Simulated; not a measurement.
# BHO2: properties at the relaxed cell, part 2 of 4

Aim: for BHO2, relax it again with other functionals.

DFT PBE+D3(BJ), scalar-relativistic, plane waves, PAW. Steps at another level of theory say so in their titles or inputs.

## Step 3: Relaxing with PBE

input.yaml, as its differences from that of step 2:

```diff
@@ -59,3 +59,3 @@
 hamiltonian:
-  xc: pbesol
+  xc: pbe
 scf:
```

Run with:

```bash
$ dft run input.yaml --threads 8 --pin off --max-ram 22528MiB --backend cpu --events-out ev --progress --plain --runs-dir out
```

The program printed:

```text
Warning: RAYON_NUM_THREADS=8 ignored (pool sized by the plan → 8); use --threads N
Engine: dft, x86_64-unknown-linux-gnu
Pseudopotentials: kind: paw
Pseudopotential: B, paw, valence charge 3, recommended cutoff 420 eV (normal), B.paw
Pseudopotential: H, paw, valence charge 1, recommended cutoff 420 eV (normal), H.paw
Pseudopotential: O, paw, valence charge 6, recommended cutoff 420 eV (normal), O.paw
Functional definition: PBE
  parameter kappa = 0.804
  parameter beta = 0.06672455060314922
  exchange = pbe_x(kappa = kappa, mu = beta*pi^2/3)
  correlation = pbe_c(beta = beta)
Crystal: 48 atoms, lattice volume = 484.588 Å³
Basis set: ecut = 420 eV, 9483 PW (Γ), exchange–correlation on 144×90×108 points (8 copies of the dense FFT grid, shifted against one another)
Bands: 144, of which v1, the nominal top of the filled ones, is band 96 counted from 1 (95 counted from 0)
Symmetry: 8 space group operations
Space group: Pnma (ITA 62), of the structure as read, at distance tolerance 7.9e-5 Å
k-points: 27 of 64
Non-local potential: B, projectors of the file, l = 0: 2, l = 1: 2, l = 2: 1
Non-local potential: H, projectors of the file, l = 0: 2, l = 1: 1
Non-local potential: O, projectors of the file, l = 0: 2, l = 1: 2, l = 2: 1
PAW form: soft (Blöchl's): semilocal exchange-correlation on the pseudo side does not see the compensation charge
PAW one-centre angular grid: B, 110 points (default); XC on 64 Gauss nodes
PAW one-centre angular grid: H, 110 points (default); XC on 64 Gauss nodes
PAW one-centre angular grid: O, 110 points (default); XC on 64 Gauss nodes
Initial density: superposition of atomic densities (neutral atoms: chi_scale 0, normalization atom), corrected by the library's trained network
Initial wavefunctions: pseudopotential atomic-orbital guess
Functional: x = pbe(κ = 0.804, μ = 0.2195149727645171), c = pbe(β = 0.06672455060314922)
SCF iter   1: F=—  HF=-15711.892383 eV  |F-HF|=—  |Δ(HF+E_count)|=         —  Δρ=3.13e-3  dr2=4.23e-2  ethr=1.77e-3  ⟨swp⟩=6.3  Hψ=17160  notcnv=0  defer=417
preconditioner: auto → Resta (q_TF=auto, 2.338 Å⁻¹)  ε∞=2.7  [insulator: Δε(μ)=6.152 eV  Ē_g=17.834 eV  σ=0.020 eV  W_gap=1.00  n_scr=110 (ndim 8)  ℏωp=23.4 eV  f_vac=0.184  D(μ)=0.00/eV (n_scr^D=0)  ε∞_Penn≈2.7]
SCF iter   2: F=—  HF=-15711.886019 eV  |F-HF|=—  |Δ(HF+E_count)|=   6.36e-3  Δρ=1.49e-3  dr2=7.23e-3  ethr=2.20e-5  ⟨swp⟩=2.4  Hψ=7321  notcnv=0  defer=1074
SCF iter   3: F=—  HF=-15711.886473 eV  |F-HF|=—  |Δ(HF+E_count)|=   4.54e-4  Δρ=5.53e-4  dr2=1.30e-3  ethr=3.77e-6  ⟨swp⟩=2.0  Hψ=4981  notcnv=0  defer=1074
SCF iter   4: F=—  HF=-15711.886758 eV  |F-HF|=—  |Δ(HF+E_count)|=   2.85e-4  Δρ=1.76e-4  dr2=1.19e-4  ethr=6.78e-7  ⟨swp⟩=2.0  Hψ=4758  notcnv=0  defer=1074
SCF iter   5: F=—  HF=-15711.886866 eV  |F-HF|=—  |Δ(HF+E_count)|=   1.08e-4  Δρ=4.24e-5  dr2=6.51e-6  ethr=6.19e-8  ⟨swp⟩=2.7  Hψ=5366  notcnv=0  defer=1074
SCF iter   6: F=—  HF=-15711.887116 eV  |F-HF|=—  |Δ(HF+E_count)|=   2.50e-4  Δρ=2.18e-5  dr2=1.65e-6  ethr=3.39e-9  ⟨swp⟩=2.0  Hψ=5406  notcnv=0  defer=1074
SCF iter   7: F=—  HF=-15711.887116 eV  |F-HF|=—  |Δ(HF+E_count)|=   9.48e-8  Δρ=5.44e-6  dr2=1.09e-7  ethr=8.59e-10  ⟨swp⟩=2.0  Hψ=5406  notcnv=0  defer=1074
SCF iter   8: F=-15711.887116 eV  HF=-15711.887116 eV  |F-HF|=3.58e-9  |Δ(HF+E_count)|=   8.76e-8  Δρ=1.60e-6  dr2=1.07e-8  ethr=5.21e-11  ⟨swp⟩=15.6  Hψ=23774  notcnv=0
SCF 1 converged in 8 iterations: F = -15711.887116 eV  dr2 = 1.07e-8
relax step   1: F+E_penalty+E_count = -15711.88711582 eV  Δ(F+E_penalty+E_count) = +0.000e0 eV  max|allowed force component| = 9.053e-3 eV/Å  Δτ_max = 0.0000 Å  P = +1.201 GPa  Ω = 484.588 Å³  (8 SCF iters, dr2 threshold 1.00e-7 eV, accepted)
[... from here on, the SCF cycles and remarks between the steps are left out, and one step in 2 is shown ...]
relax step   2: F+E_penalty+E_count = -15711.84319729 eV  Δ(F+E_penalty+E_count) = +4.392e-2 eV  max|allowed force component| = 1.019e-1 eV/Å  Δτ_max = 0.0174 Å  P = -0.213 GPa  Ω = 513.212 Å³  energy of the carried Pulay correction = -1.227e-1 eV  (7 SCF iters, dr2 threshold 4.04e-6 eV, accepted)
relax step   4: F+E_penalty+E_count = -15711.86191118 eV  Δ(F+E_penalty+E_count) = +2.148e-2 eV  max|allowed force component| = 3.236e-1 eV/Å  Δτ_max = 0.0214 Å  P = +0.543 GPa  Ω = 509.049 Å³  energy of the carried Pulay correction = -1.053e-1 eV  (6 SCF iters, dr2 threshold 4.24e-7 eV, rejected (line search))
relax step   6: F+E_penalty+E_count = -15711.87775799 eV  Δ(F+E_penalty+E_count) = +2.528e-3 eV  max|allowed force component| = 7.875e-3 eV/Å  Δτ_max = 0.0073 Å  P = -0.000 GPa  Ω = 509.452 Å³  energy of the carried Pulay correction = -1.070e-1 eV  (7 SCF iters, dr2 threshold 1.19e-8 eV, accepted)
relax step   8: F+E_penalty+E_count = -15712.03444198 eV  Δ(F+E_penalty+E_count) = -1.568e-1 eV  max|allowed force component| = 3.152e-3 eV/Å  Δτ_max = 0.0000 Å  P = +0.465 GPa  Ω = 509.482 Å³  stress off target by 8.33e-1 GPa  SCF on the basis re-selected at this cell (its energy is not comparable with the rows above)  (7 SCF iters)
relax step  10: F+E_penalty+E_count = -15711.97531991 eV  Δ(F+E_penalty+E_count) = +4.283e-2 eV  max|allowed force component| = 2.102e-2 eV/Å  Δτ_max = 0.0077 Å  P = -0.013 GPa  Ω = 530.294 Å³  energy of the carried Pulay correction = -1.083e-1 eV  (7 SCF iters, dr2 threshold 3.34e-7 eV, accepted)
relax step  12: F+E_penalty+E_count = -15712.10839693 eV  Δ(F+E_penalty+E_count) = -1.294e-1 eV  max|allowed force component| = 1.859e-3 eV/Å  Δτ_max = 0.0000 Å  P = +0.175 GPa  Ω = 529.717 Å³  stress off target by 4.73e-1 GPa  SCF on the basis re-selected at this cell (its energy is not comparable with the rows above)  (7 SCF iters)
relax step  14: F+E_penalty+E_count = -15712.00768995 eV  Δ(F+E_penalty+E_count) = +7.699e-2 eV  max|allowed force component| = 7.905e-1 eV/Å  Δτ_max = 0.0270 Å  P = -0.309 GPa  Ω = 540.579 Å³  energy of the carried Pulay correction = -5.491e-2 eV  (8 SCF iters, dr2 threshold 9.43e-8 eV, rejected (line search))
relax step  16: F+E_penalty+E_count = -15712.05605517 eV  Δ(F+E_penalty+E_count) = +1.907e-2 eV  max|allowed force component| = 1.107e-2 eV/Å  Δτ_max = 0.0027 Å  P = +0.002 GPa  Ω = 544.415 Å³  energy of the carried Pulay correction = -7.363e-2 eV  (7 SCF iters, dr2 threshold 3.46e-8 eV, accepted)
relax step  18: F+E_penalty+E_count = -15712.14092659 eV  Δ(F+E_penalty+E_count) = -8.340e-2 eV  max|allowed force component| = 3.099e-3 eV/Å  Δτ_max = 0.0000 Å  P = +0.067 GPa  Ω = 544.188 Å³  stress off target by 2.82e-1 GPa  SCF on the basis re-selected at this cell (its energy is not comparable with the rows above)  (7 SCF iters)
relax step  20: F+E_penalty+E_count = -15712.10052227 eV  Δ(F+E_penalty+E_count) = +2.020e-2 eV  max|allowed force component| = 6.246e-2 eV/Å  Δτ_max = 0.0105 Å  P = -0.165 GPa  Ω = 554.186 Å³  energy of the carried Pulay correction = -4.695e-2 eV  (7 SCF iters, dr2 threshold 2.33e-8 eV, rejected (line search))
relax step  22: F+E_penalty+E_count = -15712.10361785 eV  Δ(F+E_penalty+E_count) = +1.119e-2 eV  max|allowed force component| = 8.766e-4 eV/Å  Δτ_max = 0.0014 Å  P = -0.002 GPa  Ω = 553.883 Å³  energy of the carried Pulay correction = -4.637e-2 eV  (7 SCF iters, dr2 threshold 8.63e-9 eV, accepted)
relax step  24: F+E_penalty+E_count = -15712.13474875 eV  Δ(F+E_penalty+E_count) = +2.206e-2 eV  max|allowed force component| = 1.218e-2 eV/Å  Δτ_max = 0.0032 Å  P = +0.024 GPa  Ω = 559.614 Å³  energy of the carried Pulay correction = -2.612e-2 eV  (7 SCF iters, dr2 threshold 8.16e-8 eV, accepted)
relax step  26: F+E_penalty+E_count = -15712.13193897 eV  Δ(F+E_penalty+E_count) = +2.810e-3 eV  max|allowed force component| = 1.742e-3 eV/Å  Δτ_max = 0.0006 Å  P = +0.006 GPa  Ω = 560.235 Å³  energy of the carried Pulay correction = -2.907e-2 eV  (8 SCF iters, accepted)
relax step  28: F+E_penalty+E_count = -15712.16373008 eV  Δ(F+E_penalty+E_count) = -3.489e-2 eV  max|allowed force component| = 9.774e-4 eV/Å  Δτ_max = 0.0000 Å  P = +0.030 GPa  Ω = 560.894 Å³  stress off target by 1.27e-1 GPa  SCF on the basis re-selected at this cell (its energy is not comparable with the rows above)  (6 SCF iters)
relax step  30: F+E_penalty+E_count = -15712.16720828 eV  Δ(F+E_penalty+E_count) = -2.442e-2 eV  max|allowed force component| = 1.547e-3 eV/Å  Δτ_max = 0.0000 Å  P = +0.017 GPa  Ω = 566.036 Å³  stress off target by 8.21e-2 GPa  SCF on the basis re-selected at this cell (its energy is not comparable with the rows above)  (6 SCF iters)
relax step  32: F+E_penalty+E_count = -15712.16818527 eV  Δ(F+E_penalty+E_count) = -1.530e-2 eV  max|allowed force component| = 1.539e-3 eV/Å  Δτ_max = 0.0000 Å  P = +0.015 GPa  Ω = 569.527 Å³  stress off target by 6.18e-2 GPa  SCF on the basis re-selected at this cell (its energy is not comparable with the rows above)  (5 SCF iters)
relax step  34: F+E_penalty+E_count = -15712.16965487 eV  Δ(F+E_penalty+E_count) = -1.185e-2 eV  max|allowed force component| = 2.870e-4 eV/Å  Δτ_max = 0.0000 Å  P = +0.012 GPa  Ω = 572.034 Å³  stress off target by 5.03e-2 GPa  SCF on the basis re-selected at this cell (its energy is not comparable with the rows above)  (5 SCF iters)
relax step  36: F+E_penalty+E_count = -15712.17070790 eV  Δ(F+E_penalty+E_count) = -1.120e-2 eV  max|allowed force component| = 9.255e-4 eV/Å  Δτ_max = 0.0000 Å  P = +0.007 GPa  Ω = 574.460 Å³  stress off target by 3.43e-2 GPa  SCF on the basis re-selected at this cell (its energy is not comparable with the rows above)  (5 SCF iters)
[... 1 line left out ...]
SCF converged after 5 iterations
Free energy (F): -15712.170708 eV
Harris-Foulkes:  -15712.170708 eV  (|F-HF|=8.46e-10)
Internal energy: -15712.170708 eV  (E = F + TS)
E sigma→0 (E₀):  -15712.170708 eV
Fermi energy:    1.575670 eV
--- Per-component energies (eV) ---
  E_band       = -1593.073956
  E_kinetic    = 4977.043125
  E_local      = -15413.941699  (includes V_loc(G=0)·N_el)
  E_nonlocal   = 1320.091556
  E_hartree    = 5637.314645
  E_xc         = -2245.251028
  E_vxc        = -2829.742882  (∫ρ·V_xc dr)
  E_paw        = -4763.939028  (= ΣΔE_a)
  E_vpaw       = -921.200156  (= ΣTr[D̂ρ^β])
  E_aug_tail   = 0.047054  (compensation charges beyond the density's cutoff)
  E_ewald      = -5223.535333
  E_smearing   = -0.000000  (= −TS)
  E_closure    = -0.000000  (closes the sum)
  Σ components = -15712.170708   (vs F -15712.170708, Δ=0.00e0)
--- Forces (eV/Å), atoms counted from 1 ---
  atom   1  B      0.00024771    -0.00000000     0.00044982
  atom   2  B      0.00024771     0.00000000    -0.00044982
  atom   3  B     -0.00024771     0.00000000    -0.00044982
  atom   4  B     -0.00024771    -0.00000000     0.00044982
  atom   5  B      0.00012970     0.00000000    -0.00044646
  atom   6  B      0.00012970    -0.00000000     0.00044646
  atom   7  B     -0.00012970    -0.00000000     0.00044646
  atom   8  B     -0.00012970    -0.00000000    -0.00044646
  atom   9  B      0.00044627     0.00000000    -0.00012470
  atom  10  B      0.00044627     0.00000000     0.00012470
  atom  11  B     -0.00044627     0.00000000     0.00012470
  atom  12  B     -0.00044627     0.00000000    -0.00012470
  atom  13  H      0.00000797     0.00000000    -0.00031851
  atom  14  H      0.00000797     0.00000000     0.00031851
  atom  15  H     -0.00000797     0.00000000     0.00031851
  atom  16  H     -0.00000797     0.00000000    -0.00031851
  atom  17  H      0.00042092     0.00000000     0.00004071
  atom  18  H      0.00042092     0.00000000    -0.00004071
  atom  19  H     -0.00042092     0.00000000    -0.00004071
  atom  20  H     -0.00042092     0.00000000     0.00004071
  atom  21  H      0.00011372     0.00000000    -0.00068208
  atom  22  H      0.00011372     0.00000000     0.00068208
  atom  23  H     -0.00011372     0.00000000     0.00068208
  atom  24  H     -0.00011372     0.00000000    -0.00068208
  atom  25  O     -0.00009473    -0.00000000    -0.00057617
  atom  26  O     -0.00009473     0.00000000     0.00057617
  atom  27  O      0.00009473     0.00000000     0.00057617
  atom  28  O      0.00009473    -0.00000000    -0.00057617
  atom  29  O     -0.00008941     0.00000000     0.00023522
  atom  30  O     -0.00008941     0.00000000    -0.00023522
  atom  31  O      0.00008941     0.00000000    -0.00023522
  atom  32  O      0.00008941     0.00000000     0.00023522
  atom  33  O     -0.00026254    -0.00000000     0.00092552
  atom  34  O     -0.00026254    -0.00000000    -0.00092552
  atom  35  O      0.00026254    -0.00000000    -0.00092552
  atom  36  O      0.00026254    -0.00000000     0.00092552
  atom  37  O     -0.00035202     0.00000000    -0.00011415
  atom  38  O     -0.00035202     0.00000000     0.00011415
  atom  39  O      0.00035202     0.00000000     0.00011415
  atom  40  O      0.00035202     0.00000000    -0.00011415
  atom  41  O      0.00011266    -0.00000000     0.00002692
  atom  42  O      0.00011266     0.00000000    -0.00002692
  atom  43  O     -0.00011266     0.00000000    -0.00002692
  atom  44  O     -0.00011266    -0.00000000     0.00002692
  atom  45  O     -0.00073901     0.00000000     0.00014346
  atom  46  O     -0.00073901     0.00000000    -0.00014346
  atom  47  O      0.00073901     0.00000000    -0.00014346
  atom  48  O      0.00073901     0.00000000     0.00014346
  max |Σ_I F_I| component: 4.07e-19 eV/Å
--- Stress (GPa, compression-positive) ---
       -0.007432       0.000000       0.000000
        0.000000       0.034280       0.000000
        0.000000       0.000000      -0.006795
  P = ⅓ Tr σ = 0.0067 GPa (0.067 kbar)
--- Band table (eV; the first three rows and the last of 27) ---
[... 4 lines left out ...]
--- Relaxed structure (27 steps of the walk, 23 accepted, 9 SCFs on fresh bases) ---
  F+E_penalty+E_count = -15712.17070790 eV   max|allowed force component| = 9.255e-4 eV/Å   (the final SCF, on the basis selected at the relaxed cell)
  cell:  # Å, volume = 574.4595 Å³
    - [9.654169007240457, 0.0, 0.0]
    - [0.0, 7.259060701806192, 0.0]
    - [0.0, 0.0, 8.197172808984519]
  atoms:
    - { symbol: B, position: [0.6692690456245417, 0.25, 0.5052495152112627] }
    - { symbol: B, position: [0.16926904562454168, 0.25, 0.9947504847887375] }
    - { symbol: B, position: [0.3307309543754584, 0.7499999999999999, 0.4947504847887374] }
    - { symbol: B, position: [0.8307309543754582, 0.7499999999999999, 0.005249515211262684] }
    - { symbol: B, position: [0.9166916331219153, 0.25, 0.5042805593963087] }
    - { symbol: B, position: [0.41669163312191543, 0.25, 0.9957194406036921] }
    - { symbol: B, position: [0.08330836687808457, 0.7499999999999999, 0.4957194406036917] }
    - { symbol: B, position: [0.5833083668780844, 0.7499999999999999, 0.004280559396308394] }
    - { symbol: B, position: [0.7922452632303865, 0.25, 0.25187569122542225] }
    - { symbol: B, position: [0.29224526323038647, 0.25, 0.2481243087745778] }
    - { symbol: B, position: [0.20775473676961337, 0.7499999999999999, 0.748124308774578] }
    - { symbol: B, position: [0.7077547367696134, 0.7499999999999999, 0.7518756912254224] }
    - { symbol: H, position: [0.9624006978323789, 0.25, 0.9751198539019893] }
    - { symbol: H, position: [0.4624006978323792, 0.25, 0.524880146098011] }
    - { symbol: H, position: [0.03759930216762085, 0.7499999999999999, 0.02488014609801072] }
    - { symbol: H, position: [0.5375993021676208, 0.7499999999999999, 0.47511985390198946] }
    - { symbol: H, position: [0.7051680821227464, 0.25, 0.03038142208021873] }
    - { symbol: H, position: [0.20516808212274631, 0.25, 0.46961857791978157] }
    - { symbol: H, position: [0.2948319178772535, 0.7499999999999999, 0.9696185779197816] }
    - { symbol: H, position: [0.7948319178772535, 0.7499999999999999, 0.5303814220802188] }
    - { symbol: H, position: [0.03963879360013843, 0.25, 0.701094691846659] }
    - { symbol: H, position: [0.5396387936001383, 0.25, 0.7989053081533414] }
    - { symbol: H, position: [0.9603612063998616, 0.7499999999999999, 0.29890530815334115] }
    - { symbol: H, position: [0.4603612063998616, 0.7499999999999999, 0.20109469184665896] }
    - { symbol: O, position: [0.5480188617785317, 0.25, 0.591591428950901] }
    - { symbol: O, position: [0.04801886177853194, 0.25, 0.9084085710490993] }
    - { symbol: O, position: [0.4519811382214683, 0.7499999999999999, 0.4084085710490989] }
    - { symbol: O, position: [0.9519811382214682, 0.7499999999999999, 0.09159142895090125] }
    - { symbol: O, position: [0.7930384876734421, 0.25, 0.5916923541155655] }
    - { symbol: O, position: [0.2930384876734423, 0.25, 0.9083076458844348] }
    - { symbol: O, position: [0.20696151232655763, 0.7499999999999999, 0.40830764588443486] }
    - { symbol: O, position: [0.7069615123265578, 0.7499999999999999, 0.0916923541155651] }
    - { symbol: O, position: [0.042796119887138946, 0.25, 0.5795297914855689] }
    - { symbol: O, position: [0.5427961198871388, 0.25, 0.9204702085144314] }
    - { symbol: O, position: [0.9572038801128603, 0.7499999999999999, 0.4204702085144311] }
    - { symbol: O, position: [0.45720388011286106, 0.7499999999999999, 0.07952979148556902] }
    - { symbol: O, position: [0.6685339862455776, 0.25, 0.33684606404980955] }
    - { symbol: O, position: [0.16853398624557772, 0.25, 0.1631539359501905] }
    - { symbol: O, position: [0.33146601375442225, 0.7499999999999999, 0.6631539359501908] }
    - { symbol: O, position: [0.8314660137544222, 0.7499999999999999, 0.8368460640498095] }
    - { symbol: O, position: [0.9157676018670042, 0.25, 0.3359592396322349] }
    - { symbol: O, position: [0.41576760186700445, 0.25, 0.16404076036776524] }
    - { symbol: O, position: [0.08423239813299561, 0.7499999999999999, 0.6640407603677652] }
    - { symbol: O, position: [0.5842323981329954, 0.7499999999999999, 0.8359592396322353] }
    - { symbol: O, position: [0.7969535767582112, 0.25, 0.0849001237578719] }
    - { symbol: O, position: [0.2969535767582111, 0.25, 0.4150998762421282] }
    - { symbol: O, position: [0.20304642324178876, 0.7499999999999999, 0.9150998762421285] }
    - { symbol: O, position: [0.7030464232417887, 0.7499999999999999, 0.5849001237578718] }
```

Run time: 29 min. Hardware: 8 threads of Intel Xeon at 2.50GHz (Skylake/Cascade Lake), shared host; peak memory 4.4 GiB.

Relaxation path:

| step | energy from step 1 (eV/cell) | largest force component (eV/Å) | pressure (GPa) | volume (Å³) |
| --- | --- | --- | --- | --- |
| 1 | 0.0000 | 0.0091 | 1.20 | 484.59 |
| 2 | 0.0439 | 0.1019 | -0.21 | 513.21 |
| 3 | 0.0037 | 0.0824 | 0.01 | 507.06 |
| 4 | 0.0252 | 0.3236 | 0.54 | 509.05 |
| 5 | 0.0068 | 0.0138 | 0.03 | 508.74 |
| 6 | 0.0094 | 0.0079 | 0.00 | 509.45 |
| 7 | 0.0095 | 0.0006 | 0.00 | 509.48 |
| 8 | -0.1473 | 0.0032 | 0.46 | 509.48 |
| 9 | -0.1310 | 0.0093 | 0.21 | 520.78 |
| 10 | -0.0882 | 0.0210 | -0.01 | 530.29 |
| 11 | -0.0919 | 0.0024 | 0.00 | 529.72 |
| 12 | -0.2213 | 0.0019 | 0.18 | 529.72 |
| 13 | -0.1976 | 0.0078 | 0.07 | 538.37 |
| 14 | -0.1206 | 0.7905 | -0.31 | 540.58 |
| 15 | -0.1880 | 0.0060 | 0.05 | 540.65 |
| 16 | -0.1689 | 0.0111 | 0.00 | 544.42 |
| 17 | -0.1704 | 0.0029 | 0.00 | 544.19 |
| 18 | -0.2538 | 0.0031 | 0.07 | 544.19 |
| 19 | -0.2336 | 0.0065 | 0.04 | 550.16 |
| 20 | -0.2134 | 0.0625 | -0.16 | 554.19 |
| 21 | -0.2277 | 0.0028 | 0.03 | 551.53 |
| 22 | -0.2165 | 0.0009 | 0.00 | 553.88 |
| 23 | -0.2697 | 0.0016 | 0.04 | 553.88 |
| 24 | -0.2476 | 0.0122 | 0.02 | 559.61 |
| 25 | -0.2410 | 0.0748 | -0.06 | 560.88 |
| 26 | -0.2448 | 0.0017 | 0.01 | 560.23 |
| 27 | -0.2417 | 0.0011 | 0.00 | 560.89 |
| 28 | -0.2766 | 0.0010 | 0.03 | 560.89 |
| 29 | -0.2557 | 0.0018 | 0.00 | 566.04 |
| 30 | -0.2801 | 0.0015 | 0.02 | 566.04 |
| 31 | -0.2658 | 0.0017 | 0.00 | 569.53 |
| 32 | -0.2811 | 0.0015 | 0.02 | 569.53 |
| 33 | -0.2707 | 0.0004 | 0.00 | 572.03 |
| 34 | -0.2825 | 0.0003 | 0.01 | 572.03 |
| 35 | -0.2724 | 0.0007 | 0.00 | 574.46 |
| 36 | -0.2836 | 0.0009 | 0.01 | 574.46 |

Step 1 is the start. Steps 8, 12, 18, 23, 28, 30, 32, 34 and more each repeat the geometry before them on a plane-wave basis chosen anew, so the energy can jump there without any move. Steps 4, 14, 20, 25 were tried and not accepted. The walk judges its steps with a correction for the finite basis (Pulay term) that this column leaves out, so accepted steps can climb here and lower ones be refused.

|  | before | after | change |
| --- | --- | --- | --- |
| a (Å) | 9.626 | 9.654 | +0.3 % |
| b (Å) | 6.255 | 7.259 | +16.1 % |
| c (Å) | 8.048 | 8.197 | +1.9 % |
| volume (Å³/atom) | 10.10 | 11.97 | +18.5 % |
| shortest distance (Å) | 0.992 | 0.991 | -0.1 % |
| space group (0.01 Å) | Pnma | Pnma | same |

The end holds layers, chains or molecules that no bond joins, and this functional has no dispersion term, so the space between them comes out too large.

The run keeps the 8 symmetry operations of the start, so it could not have lowered the symmetry.

(Continued in part 3 of 4.)
